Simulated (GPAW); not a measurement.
Crystal: BiTe.

```
Bi Te
1.0
     0.00000    3.23500    3.23500
     3.23500    0.00000    3.23500
     3.23500    3.23500    0.00000
Bi Te
1 1
Direct
  0.00000 0.00000 0.00000
  0.50000 0.50000 0.50000
```

* Program: GPAW 26.7.0
* Task: relaxation of cell and atoms
* Functional: PBEsol
* Dispersion: D3(BJ)
* Potentials or basis: PAW data sets generated in the run's folder for this functional
* Cutoff: 600 eV
* Basis: pw
* k mesh: 7 × 7 × 7
* Occupations: fermi-dirac, width 0.05 eV
* Spin: no spin polarisation

At the start: pressure -3.9 GPa; volume 33.86 Å³/atom.

Task: Where does the relaxation end?

Result: Over 4 steps the energy falls by 32.7 meV/atom and the volume is 31.33 Å³/atom (-7.5 %); space group Fm-3m (No. 225, to 0.05 Å).

Step by step:
```csv
step,energy change (eV),largest force (eV/Å),pressure (GPa),volume (Å³)
1,0.0000,0.0000,-3.87,67.71
2,-0.0254,0.0000,-3.12,66.54
3,-0.0649,0.0000,0.37,62.24
4,-0.0653,0.0000,-0.03,62.65
```

Final structure:
```
CELL_PARAMETERS angstrom
0.00000 3.15240 3.15240
3.15240 0.00000 3.15240
3.15240 3.15240 0.00000
ATOMIC_POSITIONS crystal
Bi 0.00000 0.00000 0.00000
Te 0.50000 0.50000 0.50000
```

Caveat: the real-space grid changes only in steps as the cell moves; pairwise dispersion overbinds metals, which lowers pressure and volume.

Time and hardware: the PBEsol+D3(BJ) cell relaxation behind this (2 atoms in its input) needed 1.8 min of wall time on one thread of Intel Xeon Platinum 8259CL (Skylake/Cascade Lake). The host was shared with other jobs.
